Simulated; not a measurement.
# Mg2GeN: a trial structure relaxed

Aim: relax a trial structure of Mg2GeN and see where it ends.

Method: DFT PBE, scalar-relativistic, plane waves, PAW.

## 1. The structure to begin with

Symmetry: P4/mmm, No. 123, tetragonal system. Conventional cell: a = 4.381 Å, b = 4.381 Å, c = 4.105 Å, α = 90.00°, β = 90.00°, γ = 90.00°. Mg (site symmetry mmm) has 2 Ge at 2.19 Å as nearest neighbours. Around Ge (site symmetry 4/mmm) lie 2 N at 2.05 Å and 4 Mg at 2.19 Å. Around N (site symmetry 4/mmm) lie 2 Ge at 2.05 Å.

Coordinates:

```cif
data_structure
_symmetry_space_group_name_H-M 'P 1'
_symmetry_Int_Tables_number 1
_cell_length_a 4.3809
_cell_length_b 4.3809
_cell_length_c 4.1047
_cell_angle_alpha 90.000
_cell_angle_beta 90.000
_cell_angle_gamma 90.000
_cell_volume 78.78
loop_
_atom_site_label
_atom_site_type_symbol
_atom_site_fract_x
_atom_site_fract_y
_atom_site_fract_z
_atom_site_occupancy
Mg1 Mg 0.50000 0.00000 0.00000 1
Mg2 Mg 0.00000 0.50000 0.00000 1
Ge1 Ge 0.00000 0.00000 0.00000 1
N1 N 0.00000 0.00000 0.50000 1
```

Recipe of the guess: species swapped into a database cell of TiOF2 (P4/mmm, No. 123), with Ge on the Ti sites, N on the O sites and Mg on the F sites. Its size is a rough estimate.

## 2. The guess as it stands, on a coarse mesh

input.yaml

```yaml
crystal:
  lattice:
    - [4.38090039, 0.0, 0.0]
    - [0.0, 4.38090039, 0.0]
    - [0.0, 0.0, 4.10473123]
  atoms:
    - { symbol: Mg, position: [0.5, 0.0, 0.0] }
    - { symbol: Mg, position: [0.0, 0.5, 0.0] }
    - { symbol: Ge, position: [0.0, 0.0, 0.0] }
    - { symbol: "N", position: [0.0, 0.0, 0.5] }
basis:
  ecutwfc: 420
kpoints:
  mp_grid: { grid: [4, 4, 4] }
hamiltonian:
  xc: pbe
scf:
  occupations: { method: gaussian, width: 0.1 }
  lower_state_search: "off"
output:
  forces: true
  stress: true
  eigenvalues: true
```

Run with:

```
$ dft run input.yaml --threads 1 --pin off --max-ram 2560MiB --backend cpu --events-out ev --progress --plain --runs-dir out
```

What it wrote, cut to the lines that bear on the results:

```text
Warning: RAYON_NUM_THREADS=1 ignored (pool sized by the plan → 1); use --threads N
[...]
Pseudopotentials: kind: paw
Pseudopotential: Mg, paw, valence charge 10, recommended cutoff 420 eV (normal), Mg.paw
Pseudopotential: Ge, paw, valence charge 14, recommended cutoff 420 eV (normal), Ge.paw
Pseudopotential: N, paw, valence charge 5, recommended cutoff 420 eV (normal), N.paw
Functional definition: PBE
[...]
Crystal: 4 atoms, lattice volume = 78.779 Å³
Basis set: ecut = 420 eV, 1541 PW (Γ), exchange–correlation on 60×60×60 points (8 copies of the dense FFT grid, shifted against one another)
Bands: 24, of which v1, the nominal top of the filled ones, is band 20 counted from 1 (19 counted from 0)
Symmetry: 16 space group operations
Space group: P4/mmm (ITA 123), of the structure as read, at distance tolerance 4.3e-5 Å
k-points: 18 of 64
[...]
SCF iter   1: F=—  HF=-8520.646376 eV  |F-HF|=—  |Δ(HF+E_count)|=         —  Δρ=7.99e-3  dr2=4.93e-2  ethr=1.77e-3  ⟨swp⟩=5.7  Hψ=1960  notcnv=0
[...]
SCF iter   7: F=-8520.635871 eV  HF=-8520.635871 eV  |F-HF|=1.07e-8  |Δ(HF+E_count)|=   1.65e-7  Δρ=3.29e-6  dr2=1.34e-8  ethr=2.56e-10  ⟨swp⟩=6.6  Hψ=1759  notcnv=0
[...]
SCF converged after 7 iterations
Free energy (F): -8520.635871 eV
[...]
E sigma→0 (E₀):  -8520.630818 eV
Entropy (-TS):   -0.010107 eV (-2.527 meV/atom)
Fermi energy:    6.228617 eV
[...]
--- Forces (eV/Å), atoms counted from 1 ---
  atom   1  Mg    -0.00000000    -0.00000000    -0.00000000
  atom   2  Mg    -0.00000000     0.00000000     0.00000000
  atom   3  Ge     0.00000000     0.00000000     0.00000000
  atom   4  N      0.00000000     0.00000000     0.00000000
[...]
--- Stress (GPa, compression-positive) ---
       33.106674       0.000000      -0.000000
        0.000000      33.106674      -0.000000
       -0.000000      -0.000000      -3.961440
  P = ⅓ Tr σ = 20.7506 GPa (207.506 kbar)
--- Band table (eV; the first three rows and the last of 18) ---
  k-point 0: bands = ["-70.1385", "-70.1351", "-36.9375", "-36.9375", "-36.8965", "-36.8919", "-36.8583", "-36.8583", "-18.5940", "-18.4991", "-18.4972", "-18.4226", "-18.4226", "-8.2969", "-1.2216", "0.7914", "2.4433", "2.4433", "5.3142", "7.2443", "7.2443", "8.4476", "10.9371", "12.3306"]
[...]
```

Run time: 2.2 s. Hardware: 1 thread of Intel Xeon at 2.70GHz, shared host; peak memory 0.36 GiB.

From the probe: pressure 20.8 GPa, largest force 0.00 eV/Å, gap on this mesh none (metal). A guess like this is first relaxed loosely on the coarse mesh.

## 3. A loose first relaxation

Changes to input.yaml since step 2:

```diff
@@ -23 +23,6 @@
   eigenvalues: true
+relax:
+  adjacent_minimum: "off"
+  f_tol: 0.04
+  max_steps: 70
+  cell: { stress_tol: 0.4 }
```

Run with:

```
$ dft run input.yaml --threads 1 --pin off --max-ram 2560MiB --backend cpu --events-out ev --progress --plain --runs-dir out
```

What it wrote:

```text
Warning: RAYON_NUM_THREADS=1 ignored (pool sized by the plan → 1); use --threads N
Engine: dft, x86_64-unknown-linux-gnu
Pseudopotentials: kind: paw
Pseudopotential: Mg, paw, valence charge 10, recommended cutoff 420 eV (normal), Mg.paw
Pseudopotential: Ge, paw, valence charge 14, recommended cutoff 420 eV (normal), Ge.paw
Pseudopotential: N, paw, valence charge 5, recommended cutoff 420 eV (normal), N.paw
Functional definition: PBE
  parameter kappa = 0.804
  parameter beta = 0.06672455060314922
  exchange = pbe_x(kappa = kappa, mu = beta*pi^2/3)
  correlation = pbe_c(beta = beta)
Crystal: 4 atoms, lattice volume = 78.779 Å³
Basis set: ecut = 420 eV, 1541 PW (Γ), exchange–correlation on 60×60×60 points (8 copies of the dense FFT grid, shifted against one another)
Bands: 24, of which v1, the nominal top of the filled ones, is band 20 counted from 1 (19 counted from 0)
Symmetry: 16 space group operations
Space group: P4/mmm (ITA 123), of the structure as read, at distance tolerance 4.3e-5 Å
k-points: 18 of 64
Non-local potential: Mg, projectors of the file, l = 0: 3, l = 1: 2, l = 2: 1
Non-local potential: Ge, projectors of the file, l = 0: 2, l = 1: 2, l = 2: 3, l = 3: 1
Non-local potential: N, projectors of the file, l = 0: 2, l = 1: 2, l = 2: 1
PAW form: soft (Blöchl's): semilocal exchange-correlation on the pseudo side does not see the compensation charge
PAW one-centre angular grid: Mg, 110 points (default); XC on 64 Gauss nodes
PAW one-centre angular grid: Ge, 590 points (default); XC on 64 Gauss nodes
PAW one-centre angular grid: N, 110 points (default); XC on 64 Gauss nodes
Initial density: superposition of atomic densities (neutral atoms: chi_scale 0, normalization atom), corrected by the library's trained network
Initial wavefunctions: pseudopotential atomic-orbital guess
Functional: x = pbe(κ = 0.804, μ = 0.2195149727645171), c = pbe(β = 0.06672455060314922)
SCF iter   1: F=—  HF=-8520.646376 eV  |F-HF|=—  |Δ(HF+E_count)|=         —  Δρ=7.99e-3  dr2=4.93e-2  ethr=1.77e-3  ⟨swp⟩=5.7  Hψ=1960  notcnv=0
preconditioner: auto → LDOS  [metal: Δε(μ)=0.095 eV  Ē_g=8.332 eV  σ=0.100 eV  W_gap=0.43  n_scr=18 (ndim 8)  ℏωp=15.1 eV  f_vac=0.113  D(μ)=2.59/eV (n_scr^D=18)  β→1.0]
SCF iter   2: F=—  HF=-8520.634663 eV  |F-HF|=—  |Δ(HF+E_count)|=   1.17e-2  Δρ=2.54e-3  dr2=3.11e-3  ethr=1.26e-4  ⟨swp⟩=2.0  Hψ=767  notcnv=0  defer=7
SCF iter   3: F=—  HF=-8520.635678 eV  |F-HF|=—  |Δ(HF+E_count)|=   1.02e-3  Δρ=7.26e-4  dr2=3.21e-4  ethr=7.98e-6  ⟨swp⟩=2.0  Hψ=624  notcnv=0  defer=7
SCF iter   4: F=—  HF=-8520.635807 eV  |F-HF|=—  |Δ(HF+E_count)|=   1.29e-4  Δρ=3.77e-4  dr2=4.64e-5  ethr=8.24e-7  ⟨swp⟩=2.0  Hψ=627  notcnv=0  defer=7
SCF iter   5: F=—  HF=-8520.635745 eV  |F-HF|=—  |Δ(HF+E_count)|=   6.23e-5  Δρ=6.58e-5  dr2=2.33e-6  ethr=1.19e-7  ⟨swp⟩=2.0  Hψ=625  notcnv=0  defer=7
SCF iter   6: F=—  HF=-8520.635871 eV  |F-HF|=—  |Δ(HF+E_count)|=   1.27e-4  Δρ=1.45e-5  dr2=1.49e-7  ethr=5.96e-9  ⟨swp⟩=2.0  Hψ=740  notcnv=0  defer=7
SCF iter   7: F=-8520.635871 eV  HF=-8520.635871 eV  |F-HF|=1.08e-8  |Δ(HF+E_count)|=   1.65e-7  Δρ=3.30e-6  dr2=1.35e-8  ethr=2.56e-10  ⟨swp⟩=6.6  Hψ=1751  notcnv=0
SCF 1 converged in 7 iterations: F = -8520.635871 eV  dr2 = 1.35e-8
relax step   1: F+E_penalty+E_count = -8520.63587128 eV  Δ(F+E_penalty+E_count) = +0.000e0 eV  max|allowed force component| = 1.451e-28 eV/Å  Δτ_max = 0.0000 Å  P = +20.751 GPa  Ω = 78.779 Å³  (7 SCF iters, dr2 threshold 1.00e-7 eV, accepted)
Crystal: 4 atoms, lattice volume = 86.052 Å³
Basis set: ecut = 420 eV, 1693 PW (Γ), exchange–correlation on 60×60×60 points (8 copies of the dense FFT grid, shifted against one another)
Initial density: handed on by an earlier stage of this run
Initial wavefunctions: those handed on with the density
iter 1 solved again at ethr=2.64e-4 eV; its pass at ethr=3.10e-3 eV (dr2=1.03e-1 eV) is discarded
SCF iter   1: F=—  HF=-8521.886785 eV  |F-HF|=—  |Δ(HF+E_count)|=         —  Δρ=8.33e-3  dr2=1.03e-1  ethr=2.64e-4  ⟨swp⟩=1.4  Hψ=2318  notcnv=0
preconditioner: auto → LDOS  [metal: Δε(μ)=0.093 eV  Ē_g=8.046 eV  σ=0.100 eV  W_gap=0.43  n_scr=18 (ndim 8)  ℏωp=14.4 eV  f_vac=0.140  D(μ)=2.36/eV (n_scr^D=18)  β→1.0]
SCF iter   2: F=—  HF=-8521.864043 eV  |F-HF|=—  |Δ(HF+E_count)|=   2.27e-2  Δρ=3.90e-3  dr2=2.09e-2  ethr=2.63e-4  ⟨swp⟩=2.1  Hψ=577  notcnv=0
SCF iter   3: F=—  HF=-8521.862185 eV  |F-HF|=—  |Δ(HF+E_count)|=   1.86e-3  Δρ=1.45e-3  dr2=2.21e-3  ethr=5.35e-5  ⟨swp⟩=2.0  Hψ=625  notcnv=0
SCF iter   4: F=—  HF=-8521.861973 eV  |F-HF|=—  |Δ(HF+E_count)|=   2.12e-4  Δρ=7.77e-4  dr2=4.66e-4  ethr=5.66e-6  ⟨swp⟩=2.4  Hψ=748  notcnv=0
SCF iter   5: F=—  HF=-8521.861565 eV  |F-HF|=—  |Δ(HF+E_count)|=   4.08e-4  Δρ=9.46e-5  dr2=6.54e-6  ethr=1.19e-6  ⟨swp⟩=2.0  Hψ=635  notcnv=0
SCF iter   6: F=—  HF=-8521.861675 eV  |F-HF|=—  |Δ(HF+E_count)|=   1.10e-4  Δρ=3.29e-5  dr2=8.45e-7  ethr=1.68e-8  ⟨swp⟩=2.0  Hψ=745  notcnv=0
SCF iter   7: F=-8521.861676 eV  HF=-8521.861676 eV  |F-HF|=2.32e-8  |Δ(HF+E_count)|=   8.75e-7  Δρ=6.86e-6  dr2=3.06e-8  ethr=1.03e-9  ⟨swp⟩=5.9  Hψ=1831  notcnv=0
SCF 2 converged in 7 iterations: F = -8521.861676 eV  dr2 = 3.06e-8
relax step   2: F+E_penalty+E_count = -8521.86167603 eV  Δ(F+E_penalty+E_count) = -1.226e0 eV  max|allowed force component| = 4.733e-30 eV/Å  Δτ_max = 0.0000 Å  P = +11.045 GPa  Ω = 86.052 Å³  energy of the carried Pulay correction = -5.657e-3 eV  (7 SCF iters, dr2 threshold 4.00e-7 eV, accepted)
Crystal: 4 atoms, lattice volume = 93.317 Å³
Basis set: ecut = 420 eV, 1833 PW (Γ), exchange–correlation on 60×60×60 points (8 copies of the dense FFT grid, shifted against one another)
iter 1 solved again at ethr=2.37e-4 eV; its pass at ethr=3.10e-3 eV (dr2=9.26e-2 eV) is discarded
SCF iter   1: F=—  HF=-8522.519781 eV  |F-HF|=—  |Δ(HF+E_count)|=         —  Δρ=7.63e-3  dr2=9.24e-2  ethr=2.37e-4  ⟨swp⟩=1.0  Hψ=2471  notcnv=0
preconditioner: auto → LDOS  [metal: Δε(μ)=0.075 eV  Ē_g=7.710 eV  σ=0.100 eV  W_gap=0.40  n_scr=18 (ndim 8)  ℏωp=13.9 eV  f_vac=0.138  D(μ)=2.72/eV (n_scr^D=18)  β→1.0]
SCF iter   2: F=—  HF=-8522.498635 eV  |F-HF|=—  |Δ(HF+E_count)|=   2.11e-2  Δρ=3.56e-3  dr2=1.82e-2  ethr=2.37e-4  ⟨swp⟩=2.0  Hψ=573  notcnv=0
SCF iter   3: F=—  HF=-8522.497429 eV  |F-HF|=—  |Δ(HF+E_count)|=   1.21e-3  Δρ=1.54e-3  dr2=2.48e-3  ethr=4.66e-5  ⟨swp⟩=2.0  Hψ=635  notcnv=0
SCF iter   4: F=—  HF=-8522.497002 eV  |F-HF|=—  |Δ(HF+E_count)|=   4.28e-4  Δρ=6.74e-4  dr2=4.60e-4  ethr=6.36e-6  ⟨swp⟩=2.2  Hψ=701  notcnv=0
SCF iter   5: F=—  HF=-8522.496696 eV  |F-HF|=—  |Δ(HF+E_count)|=   3.05e-4  Δρ=1.17e-4  dr2=1.97e-5  ethr=1.18e-6  ⟨swp⟩=2.0  Hψ=639  notcnv=0
SCF iter   6: F=—  HF=-8522.496700 eV  |F-HF|=—  |Δ(HF+E_count)|=   3.65e-6  Δρ=4.60e-5  dr2=2.56e-6  ethr=5.06e-8  ⟨swp⟩=2.0  Hψ=641  notcnv=0
SCF iter   7: F=-8522.496701 eV  HF=-8522.496701 eV  |F-HF|=1.55e-8  |Δ(HF+E_count)|=   1.23e-6  Δρ=1.68e-5  dr2=2.28e-7  ethr=1.03e-9  ⟨swp⟩=6.9  Hψ=1998  notcnv=0
SCF 3 converged in 7 iterations: F = -8522.496701 eV  dr2 = 2.28e-7
relax step   3: F+E_penalty+E_count = -8522.49670114 eV  Δ(F+E_penalty+E_count) = -6.350e-1 eV  max|allowed force component| = 1.943e-29 eV/Å  Δτ_max = 0.0000 Å  P = +4.706 GPa  Ω = 93.317 Å³  energy of the carried Pulay correction = -1.086e-2 eV  (7 SCF iters, dr2 threshold 4.00e-7 eV, accepted)
[... 12 lines left out ...]
relax step   4: F+E_penalty+E_count = -8522.69472260 eV  Δ(F+E_penalty+E_count) = -1.980e-1 eV  max|allowed force component| = 1.888e-29 eV/Å  Δτ_max = 0.0000 Å  P = +1.244 GPa  Ω = 99.161 Å³  energy of the carried Pulay correction = -1.477e-2 eV  (7 SCF iters, dr2 threshold 4.00e-7 eV, accepted)
[... 10 lines left out ...]
relax step   5: F+E_penalty+E_count = -8522.71945216 eV  Δ(F+E_penalty+E_count) = -2.473e-2 eV  max|allowed force component| = 4.770e-30 eV/Å  Δτ_max = 0.0000 Å  P = +0.232 GPa  Ω = 101.344 Å³  energy of the carried Pulay correction = -1.618e-2 eV  (5 SCF iters, dr2 threshold 4.00e-7 eV, accepted)
[... 10 lines left out ...]
relax step   6: F+E_penalty+E_count = -8522.72021821 eV  Δ(F+E_penalty+E_count) = -7.660e-4 eV  max|allowed force component| = 9.437e-30 eV/Å  Δτ_max = 0.0000 Å  P = -0.001 GPa  Ω = 101.887 Å³  energy of the carried Pulay correction = -1.653e-2 eV  (5 SCF iters, dr2 threshold 4.00e-7 eV, accepted)
[... 13 lines left out ...]
relax step   7: F+E_penalty+E_count = -8522.83326214 eV  Δ(F+E_penalty+E_count) = -1.130e-1 eV  max|allowed force component| = 4.622e-30 eV/Å  Δτ_max = 0.0000 Å  P = +1.315 GPa  Ω = 101.887 Å³  stress off target by 1.83e0 GPa  SCF on the basis re-selected at this cell (its energy is not comparable with the rows above)  (8 SCF iters)
[... 12 lines left out ...]
relax step   8: F+E_penalty+E_count = -8522.85614819 eV  Δ(F+E_penalty+E_count) = -2.289e-2 eV  max|allowed force component| = 3.510e-29 eV/Å  Δτ_max = 0.0000 Å  P = +0.001 GPa  Ω = 105.870 Å³  energy of the carried Pulay correction = -2.803e-3 eV  (6 SCF iters, dr2 threshold 4.00e-7 eV, accepted)
[... 10 lines left out ...]
relax step   9: F+E_penalty+E_count = -8522.86325587 eV  Δ(F+E_penalty+E_count) = -7.108e-3 eV  max|allowed force component| = 9.372e-30 eV/Å  Δτ_max = 0.0000 Å  P = -0.020 GPa  Ω = 106.940 Å³  energy of the carried Pulay correction = -3.775e-3 eV  (5 SCF iters, dr2 threshold 4.00e-7 eV, accepted)
iter 1 solved again at ethr=4.56e-7 eV; its pass at ethr=3.10e-3 eV (dr2=1.78e-4 eV) is discarded
SCF iter   1: F=—  HF=-8522.852799 eV  |F-HF|=—  |Δ(HF+E_count)|=         —  Δρ=7.51e-4  dr2=1.85e-4  ethr=4.56e-7  ⟨swp⟩=2.9  Hψ=3026  notcnv=0
preconditioner: auto → LDOS  [insulator: Δε(μ)=0.146 eV  Ē_g=5.639 eV  σ=0.100 eV  W_gap=0.63  n_scr=18 (ndim 8)  ℏωp=11.9 eV  f_vac=0.109  D(μ)=1.11/eV (n_scr^D=4)  ε∞_Penn≈5.5  β→1.0]
SCF iter   2: F=—  HF=-8522.867560 eV  |F-HF|=—  |Δ(HF+E_count)|=   1.48e-2  Δρ=3.14e-4  dr2=2.66e-4  ethr=4.56e-7  ⟨swp⟩=2.2  Hψ=557  notcnv=0
SCF iter   3: F=—  HF=-8522.867333 eV  |F-HF|=—  |Δ(HF+E_count)|=   2.27e-4  Δρ=1.35e-4  dr2=3.22e-5  ethr=4.56e-7  ⟨swp⟩=1.9  Hψ=478  notcnv=0
SCF iter   4: F=—  HF=-8522.867636 eV  |F-HF|=—  |Δ(HF+E_count)|=   3.03e-4  Δρ=3.85e-5  dr2=3.10e-6  ethr=8.25e-8  ⟨swp⟩=1.9  Hψ=473  notcnv=0
SCF iter   5: F=—  HF=-8522.867645 eV  |F-HF|=—  |Δ(HF+E_count)|=   9.25e-6  Δρ=1.52e-5  dr2=2.33e-7  ethr=7.94e-9  ⟨swp⟩=2.0  Hψ=638  notcnv=0
SCF iter   6: F=—  HF=-8522.867645 eV  |F-HF|=—  |Δ(HF+E_count)|=   1.86e-7  Δρ=5.03e-6  dr2=7.33e-8  ethr=5.97e-10  ⟨swp⟩=2.0  Hψ=640  notcnv=0
SCF iter   7: F=-8522.867645 eV  HF=-8522.867645 eV  |F-HF|=1.40e-9  |Δ(HF+E_count)|=   1.44e-7  Δρ=9.36e-7  dr2=1.82e-9  ethr=6.56e-12  ⟨swp⟩=3.8  Hψ=1712  notcnv=0
SCF 10 converged in 7 iterations: F = -8522.867645 eV  dr2 = 1.82e-9
relax step  10: F+E_penalty+E_count = -8522.86764543 eV  Δ(F+E_penalty+E_count) = -4.390e-3 eV  max|allowed force component| = 3.081e-31 eV/Å  Δτ_max = 0.0000 Å  P = -0.011 GPa  Ω = 106.940 Å³  stress off target by 3.88e-2 GPa  SCF on the basis re-selected at this cell (its energy is not comparable with the rows above)  (7 SCF iters)
basis re-selected at this cell: Δ(F+E_penalty+E_count) = -4.390e-3 eV, ΔP = +0.009 GPa vs the last step (what re-selecting the basis moved, of the pressure what is left beyond the Pulay correction that the steps carried, after the strain that the cell walked since its last selection, with what the two solves' SCF thresholds leave and, on support functions, any second-order correction that the steps lacked; it is no measure of the basis error at this ecutwfc). This SCF's stress stands 3.88e-2 GPa from its target on what of the cell is left free (relax.cell.stress_tol is 4.00e-1 GPa) and its largest allowed force component is 3.08e-31 eV/Å (relax.f_tol is 4.00e-2 eV/Å): within both
SCF converged after 7 iterations
Free energy (F): -8522.867645 eV
Harris-Foulkes:  -8522.867645 eV  (|F-HF|=1.40e-9)
Internal energy: -8522.862165 eV  (E = F + TS)
E sigma→0 (E₀):  -8522.864905 eV
Entropy (-TS):   -0.005481 eV (-1.370 meV/atom)
Fermi energy:    4.035336 eV
--- Per-component energies (eV) ---
  E_band       = -988.440708
  E_kinetic    = 384.660378
  E_local      = -7226.321291  (includes V_loc(G=0)·N_el)
  E_nonlocal   = 658.430723
  E_hartree    = 2897.607998
  E_xc         = -189.252230
  E_vxc        = -209.980758  (∫ρ·V_xc dr)
  E_paw        = -2732.803864  (= ΣΔE_a)
  E_vpaw       = -390.448341  (= ΣTr[D̂ρ^β])
  E_aug_tail   = 0.000502  (compensation charges beyond the density's cutoff)
  E_ewald      = -2315.184380
  E_smearing   = -0.005481  (= −TS)
  E_closure    = -0.000000  (closes the sum)
  Σ components = -8522.867645   (vs F -8522.867645, Δ=0.00e0)
--- Forces (eV/Å), atoms counted from 1 ---
  atom   1  Mg     0.00000000     0.00000000     0.00000000
  atom   2  Mg     0.00000000     0.00000000     0.00000000
  atom   3  Ge     0.00000000    -0.00000000     0.00000000
  atom   4  N     -0.00000000     0.00000000     0.00000000
  max |Σ_I F_I| component: 3.45e-31 eV/Å
--- Stress (GPa, compression-positive) ---
        0.002217       0.000000      -0.000000
        0.000000       0.002217       0.000000
       -0.000000       0.000000      -0.038788
  P = ⅓ Tr σ = -0.0115 GPa (-0.115 kbar)
--- Band table (eV; the first three rows and the last of 18) ---
  k-point 0: bands = ["-72.8609", "-72.8607", "-39.6570", "-39.6566", "-39.6225", "-39.6225", "-39.5770", "-39.5770", "-20.6253", "-20.6063", "-20.5750", "-20.5121", "-20.5121", "-10.5351", "-1.9824", "-1.3688", "0.0660", "0.0660", "2.5365", "3.8338", "5.3039", "5.3039", "8.2917", "8.2917"]
  k-point 1: bands = ["-72.8609", "-72.8607", "-39.6575", "-39.6571", "-39.6225", "-39.6225", "-39.5769", "-39.5769", "-20.6068", "-20.6062", "-20.5749", "-20.5148", "-20.5148", "-10.2575", "-4.6752", "0.6073", "0.6073", "1.1239", "4.1496", "4.2120", "4.2120", "4.4167", "6.3921", "8.4361"]
  k-point 2: bands = ["-72.8609", "-72.8607", "-39.6581", "-39.6577", "-39.6225", "-39.6225", "-39.5769", "-39.5769", "-20.6061", "-20.5881", "-20.5748", "-20.5176", "-20.5176", "-9.8792", "-6.0405", "2.0319", "2.0319", "2.2538", "2.2538", "2.7403", "3.9882", "5.7457", "6.7246", "6.8540"]
  k-point 17: bands = ["-72.8608", "-72.8608", "-39.6579", "-39.6579", "-39.6239", "-39.6210", "-39.5789", "-39.5754", "-20.6036", "-20.5873", "-20.5747", "-20.5175", "-20.5175", "-9.8632", "-5.8254", "0.9896", "0.9896", "1.5865", "1.5865", "4.3220", "5.1221", "6.7341", "6.9317", "6.9317"]
--- Relaxed structure (8 steps of the walk, 8 accepted, 2 SCFs on fresh bases) ---
  F+E_penalty+E_count = -8522.86764543 eV   max|allowed force component| = 3.081e-31 eV/Å   (the final SCF, on the basis selected at the relaxed cell)
  cell:  # Å, volume = 106.9400 Å³
    - [5.22437678895516, 2.706259270823167e-34, 2.1834624943289216e-34]
    - [1.8451767755612498e-33, 5.22437678895516, 5.043483186534083e-34]
    - [-9.940955143254132e-34, 4.7255452306109995e-34, 3.9180610847262645]
  atoms:
    - { symbol: Mg, position: [0.5, 1.3124397015076218e-33, 3.912576273276345e-34] }
    - { symbol: Mg, position: [2.5144707121797787e-34, 0.5, -1.3393208158785284e-34] }
    - { symbol: Ge, position: [3.940712378532933e-34, -4.704697104526246e-34, -1.3961377098809017e-34] }
    - { symbol: N, position: [-4.691418492481308e-35, -3.8045688722141687e-34, 0.5] }
```

It took 26 s on 1 thread of Intel Xeon at 2.70GHz, shared host; peak memory 0.41 GiB.

Relaxation path:

| step | E - E(step 1) (eV/cell) | largest force component (eV/Å) | pressure (GPa) | volume (Å³) |
| --- | --- | --- | --- | --- |
| 1 | 0.0000 | 0.0000 | 20.75 | 78.78 |
| 2 | -1.2258 | 0.0000 | 11.04 | 86.05 |
| 3 | -1.8608 | 0.0000 | 4.71 | 93.32 |
| 4 | -2.0589 | 0.0000 | 1.24 | 99.16 |
| 5 | -2.0836 | 0.0000 | 0.23 | 101.34 |
| 6 | -2.0843 | 0.0000 | 0.00 | 101.89 |
| 7 | -2.1974 | 0.0000 | 1.32 | 101.89 |
| 8 | -2.2203 | 0.0000 | 0.00 | 105.87 |
| 9 | -2.2274 | 0.0000 | -0.02 | 106.94 |
| 10 | -2.2318 | 0.0000 | -0.01 | 106.94 |

Step 1 is the start. Steps 7, 10 each repeat the geometry before them on a plane-wave basis chosen anew, so the energy can jump there without any move.

|  | before | after | change |
| --- | --- | --- | --- |
| a (Å) | 4.381 | 5.224 | +19.3 % |
| b (Å) | 4.381 | 5.224 | +19.3 % |
| c (Å) | 4.105 | 3.918 | -4.5 % |
| volume (Å³/atom) | 19.69 | 26.74 | +35.7 % |
| shortest distance (Å) | 2.052 | 1.959 | -4.5 % |
| space group (0.01 Å) | P4/mmm | P4/mmm | same |

The run keeps the 16 symmetry operations of the start, so it could not have lowered the symmetry.

(Continued in part 2 of 2.)
